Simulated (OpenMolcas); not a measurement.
# Te⁴⁺: RASSCF and RASPT2 terms and fine-structure levels, part 3 of 3

Aim: the low terms and levels of Te⁴⁺, with their order and spacing, then second-order correlation under several settings.

OpenMolcas 26.06; ANO-R1, X2C, active space 2 electrons in 9 orbitals (RAS2 5s 5p; RAS3 5d, at most 2 electrons), orbitals: per spin and parity.

**11. CASPT2: IPEA 0.75, real shift 0.2 (closed shells correlated: 4s 4p 4d), extended multistate**

Contents of a.inp:

```
>>> COPY JOB001 $Project.JobIph
&CASPT2
XMultistate=3 1 2 3
Frozen=8 6
IPEA=0.75
Shift=0.2
MaxIter=60
WThr=0.0 0.3 0.05
PrWF=0.5
NoMix
>>> COPY JOB002 $Project.JobIph
&CASPT2
XMultistate=7 1 2 3 4 5 6 7
Frozen=8 6
IPEA=0.75
Shift=0.2
MaxIter=60
WThr=0.0 0.3 0.05
PrWF=0.5
NoMix
>>> COPY JOB003 $Project.JobIph
&CASPT2
XMultistate=3 1 2 3
Frozen=8 6
IPEA=0.75
Shift=0.2
MaxIter=60
WThr=0.0 0.3 0.05
PrWF=0.5
NoMix
>>> COPY JOB004 $Project.JobIph
&CASPT2
XMultistate=3 1 2 3
Frozen=8 6
IPEA=0.75
Shift=0.2
MaxIter=60
WThr=0.0 0.3 0.05
PrWF=0.5
NoMix
```

On the command line:

```console
$ OMP_NUM_THREADS=1 MOLCAS_MEM=2252 MOLCAS_PROJECT=a pymolcas a.inp > a.log
```

Standard output:

```text
Orbital specifications:
      -----------------------

      Symmetry species                           1   2
                                                ag  au
      Frozen orbitals                            8   6
      Inactive orbitals                          6   3
      Active orbitals                            6   3
      Secondary orbitals                         1  10
      Deleted orbitals                           0   0
      Number of basis functions                 21  22
Type of calculation                        XMS-CASPT2
      Fock operator                              state-average
      IPEA shift                                 0.75
      Real shift                                 0.20
      Imaginary shift                            0.00
      The input orbitals will be transformed to quasi-canonical
      The input states will be rotated to diagonalize the Fock operator
Reference energy:       -6786.8622543772
      E2 (Non-variational):      -0.3525755296
      Shift correction:          -0.0095500920
      E2 (Variational):          -0.3621256217
      Total energy:           -6787.2243799988
      Residual norm:              0.0000000637
      Reference weight:           0.95443
      Contributions to the CASPT2 correlation energy
      Active & Virtual Only:         -0.0001996356
      One Inactive Excited:          -0.0538873289
      Two Inactive Excited:          -0.2984885652
Reference energy:       -6786.8622543772
      E2 (Non-variational):      -0.3525874798
      Shift correction:          -0.0095511100
      E2 (Variational):          -0.3621385898
      Total energy:           -6787.2243929670
      Residual norm:              0.0000000637
      Reference weight:           0.95442
      Contributions to the CASPT2 correlation energy
      Active & Virtual Only:         -0.0001996356
      One Inactive Excited:          -0.0539007640
      Two Inactive Excited:          -0.2984870803
::    XMS-CASPT2 Root  1     Total energy:  -6787.22439565
::    XMS-CASPT2 Root  2     Total energy:  -6787.22438005
::    XMS-CASPT2 Root  3     Total energy:  -6787.22436686
Orbital specifications:
      -----------------------

      Symmetry species                           1   2
                                                ag  au
      Frozen orbitals                            8   6
      Inactive orbitals                          6   3
      Active orbitals                            6   3
      Secondary orbitals                         1  10
      Deleted orbitals                           0   0
      Number of basis functions                 21  22
Type of calculation                        XMS-CASPT2
      Fock operator                              state-average
      IPEA shift                                 0.75
      Real shift                                 0.20
      Imaginary shift                            0.00
      The input orbitals will be transformed to quasi-canonical
      The input states will be rotated to diagonalize the Fock operator
Reference energy:       -6787.6664348663
      E2 (Non-variational):      -0.3705491359
      Shift correction:          -0.0101943188
      E2 (Variational):          -0.3807434548
      Total energy:           -6788.0471783211
      Residual norm:              0.0000000138
      Reference weight:           0.95150
      Contributions to the CASPT2 correlation energy
      Active & Virtual Only:         -0.0018262906
      One Inactive Excited:          -0.0684540860
      Two Inactive Excited:          -0.3002687594
Reference energy:       -6786.8645132880
      E2 (Non-variational):      -0.3350644521
      Shift correction:          -0.0088480509
      E2 (Variational):          -0.3439125030
      Total energy:           -6787.2084257911
      Residual norm:              0.0000000430
      Reference weight:           0.95763
      Contributions to the CASPT2 correlation energy
      Active & Virtual Only:         -0.0004413998
      One Inactive Excited:          -0.0364815643
      Two Inactive Excited:          -0.2981414879
::    XMS-CASPT2 Root  1     Total energy:  -6788.03755796
::    XMS-CASPT2 Root  2     Total energy:  -6787.20919226
::    XMS-CASPT2 Root  3     Total energy:  -6787.20869958
::    XMS-CASPT2 Root  4     Total energy:  -6787.20839687
::    XMS-CASPT2 Root  5     Total energy:  -6787.20793904
::    XMS-CASPT2 Root  6     Total energy:  -6787.20711452
::    XMS-CASPT2 Root  7     Total energy:  -6787.09126684
Orbital specifications:
      -----------------------

      Symmetry species                           1   2
                                                ag  au
      Frozen orbitals                            8   6
      Inactive orbitals                          6   3
      Active orbitals                            6   3
      Secondary orbitals                         1  10
      Deleted orbitals                           0   0
      Number of basis functions                 21  22
Type of calculation                        XMS-CASPT2
      Fock operator                              state-average
      IPEA shift                                 0.75
      Real shift                                 0.20
      Imaginary shift                            0.00
      The input orbitals will be transformed to quasi-canonical
      The input states will be rotated to diagonalize the Fock operator
Reference energy:       -6787.3274925224
      E2 (Non-variational):      -0.3413553354
      Shift correction:          -0.0089273828
      E2 (Variational):          -0.3502827182
      Total energy:           -6787.6777752406
      Residual norm:              0.0000000307
      Reference weight:           0.95727
      Contributions to the CASPT2 correlation energy
      Active & Virtual Only:         -0.0001411052
      One Inactive Excited:          -0.0417172894
      Two Inactive Excited:          -0.2994969408
Reference energy:       -6787.3274925224
      E2 (Non-variational):      -0.3413008581
      Shift correction:          -0.0089230188
      E2 (Variational):          -0.3502238769
      Total energy:           -6787.6777163993
      Residual norm:              0.0000000312
      Reference weight:           0.95729
      Contributions to the CASPT2 correlation energy
      Active & Virtual Only:         -0.0001411134
      One Inactive Excited:          -0.0416551506
      Two Inactive Excited:          -0.2995045941
::    XMS-CASPT2 Root  1     Total energy:  -6787.67781285
::    XMS-CASPT2 Root  2     Total energy:  -6787.67777617
::    XMS-CASPT2 Root  3     Total energy:  -6787.67766683
Orbital specifications:
      -----------------------

      Symmetry species                           1   2
                                                ag  au
      Frozen orbitals                            8   6
      Inactive orbitals                          6   3
      Active orbitals                            6   3
      Secondary orbitals                         1  10
      Deleted orbitals                           0   0
      Number of basis functions                 21  22
Type of calculation                        XMS-CASPT2
      Fock operator                              state-average
      IPEA shift                                 0.75
      Real shift                                 0.20
      Imaginary shift                            0.00
      The input orbitals will be transformed to quasi-canonical
      The input states will be rotated to diagonalize the Fock operator
Reference energy:       -6787.1582605849
      E2 (Non-variational):      -0.3756943939
      Shift correction:          -0.0107011462
      E2 (Variational):          -0.3863955401
      Total energy:           -6787.5446561250
      Residual norm:              0.0000001551
      Reference weight:           0.94921
      Contributions to the CASPT2 correlation energy
      Active & Virtual Only:         -0.0012850599
      One Inactive Excited:          -0.0750328724
      Two Inactive Excited:          -0.2993764616
Reference energy:       -6787.1582605849
      E2 (Non-variational):      -0.3755613370
      Shift correction:          -0.0106844248
      E2 (Variational):          -0.3862457617
      Total energy:           -6787.5445063467
      Residual norm:              0.0000001536
      Reference weight:           0.94929
      Contributions to the CASPT2 correlation energy
      Active & Virtual Only:         -0.0012853755
      One Inactive Excited:          -0.0749164026
      Two Inactive Excited:          -0.2993595588
::    XMS-CASPT2 Root  1     Total energy:  -6787.54485318
::    XMS-CASPT2 Root  2     Total energy:  -6787.54466421
::    XMS-CASPT2 Root  3     Total energy:  -6787.54447811
```

This run took 6.7 s in all on 1 thread of Intel Xeon Platinum 8559C (Emerald Rapids), shared host.

XMS-RASPT2: lowest energy less the reference's lowest, -0.3711 hartree; reference weights 0.949 to 0.958.

Levels with spin-orbit coupling, from the RASSI matrix with the averaged CASPT2 term energies on its diagonal:

| Configuration | Term | J | E (eV) | g | Leading % |
| --- | --- | --- | --- | --- | --- |
| 5s² | ¹S | 0 | 0.0000 |  | 100 |
| 5s 5p | ³P° | 0 | 8.958 |  | 100 |
| 5s 5p | ³P° | 1 | 9.297 | 1.492 | 98 |
| 5s 5p | ³P° | 2 | 10.209 | 1.501 | 100 |
| 5s 5p | ¹P° | 1 | 13.491 | 1.009 | 98 |
| 5p² | ³P | 0 | 21.044 |  | 95 |
| 5p² | ³P | 1 | 21.722 | 1.501 | 100 |
| 5p² | ³P | 2 | 22.017 | 1.258 | 51 |
| 5p² | ¹D | 2 | 23.086 | 1.243 | 51 |

**12. Levels by method**

A. RASSCF
B. XMS-RASPT2, IPEA 0.4, real shift 0.4 (closed shells correlated: 4s 4p 4d)
C. SS-RASPT2, IPEA 0.5, sigma1 regulariser 0.05 (closed shells correlated: 4d)
D. XMS-RASPT2, IPEA 0.75, real shift 0.2 (closed shells correlated: 4s 4p 4d)

Energies in eV above each method's lowest level; measured values from Moore, Atomic Energy Levels, vol. III, NSRDS-NBS 35 (1971 reprint of NBS Circular 467, 1958).

| level | A | B | C | D | measured |
| --- | --- | --- | --- | --- | --- |
| 5s² ¹S₀ | 0.0000 | 0.0000 | 0.0000 | 0.0000 | 0.0000 |
| 5s 5p ³P°₀ | 8.3911 | 8.991 | 8.877 | 8.958 |  |
| 5s 5p ³P°₁ | 8.7450 | 9.330 | 9.216 | 9.297 |  |
| 5s 5p ³P°₂ | 9.6419 | 10.242 | 10.127 | 10.209 |  |
| 5s 5p ¹P°₁ | 13.8931 | 13.505 | 13.407 | 13.491 | 13.8499 |
| 5p² ³P₀ | 20.8142 | 21.042 | 20.891 | 21.044 | 21.8520 |
| 5p² ³P₁ | 21.4779 | 21.720 | 21.569 | 21.722 | 22.6171 |

Mean absolute deviation from the 3 measured excited levels that all methods hold: A 6000 cm⁻¹, B 5500 cm⁻¹, C 6600 cm⁻¹, D 5500 cm⁻¹.

**13. Summary of results**

What follows sums up all 3 parts.

| quantity | value |
| --- | --- |
| method | XMS-RASPT2, IPEA 0.4, real shift 0.4 (closed shells correlated: 4s 4p 4d) |
| lowest level | 5s² ¹S₀, 100 % of that term |
| ground level listed by NIST | 1S0 |
| first excited level | 5s 5p ³P°₀ at 8.991 eV |
| spin-orbit lowering of the lowest level | 0.0012 eV |
| strongest of the lines computed, by gA, at RASSCF energies | 5s 5p ¹P°₁ → 5s² ¹S₀, 89.24 nm, A = 6.60e+09 s⁻¹ |

Cost and accuracy by method:

| method | time of its own steps | time with the reference | mean absolute difference from the measured levels (cm-1) |
| --- | --- | --- | --- |
| A. RASSCF | 20 s | 20 s | 6000 |
| B. XMS-RASPT2, IPEA 0.4, real shift 0.4, +4s 4p 4d | 6.3 s | 26 s | 5500 |
| C. SS-RASPT2, IPEA 0.5, sigma1 regulariser 0.05, +4d | 4.5 s | 24 s | 6600 |
| D. XMS-RASPT2, IPEA 0.75, real shift 0.2, +4s 4p 4d | 6.7 s | 26 s | 5500 |

Times are of one thread on a shared host.

What this shows: Method B lies closest to the measured levels (5500 cm⁻¹ on average, level with D) and C farthest (6600). Only the configurations of the active space and the roots asked for are present. Not all states of the active space went into the spin-orbit step. CASPT2 does not keep the components of a term degenerate, and the means are used. The levels of the extra active shells were not computed. The basis is small and contracted for the neutral atom, so it is rough for this charge. Levels of other configurations are missing from the list.
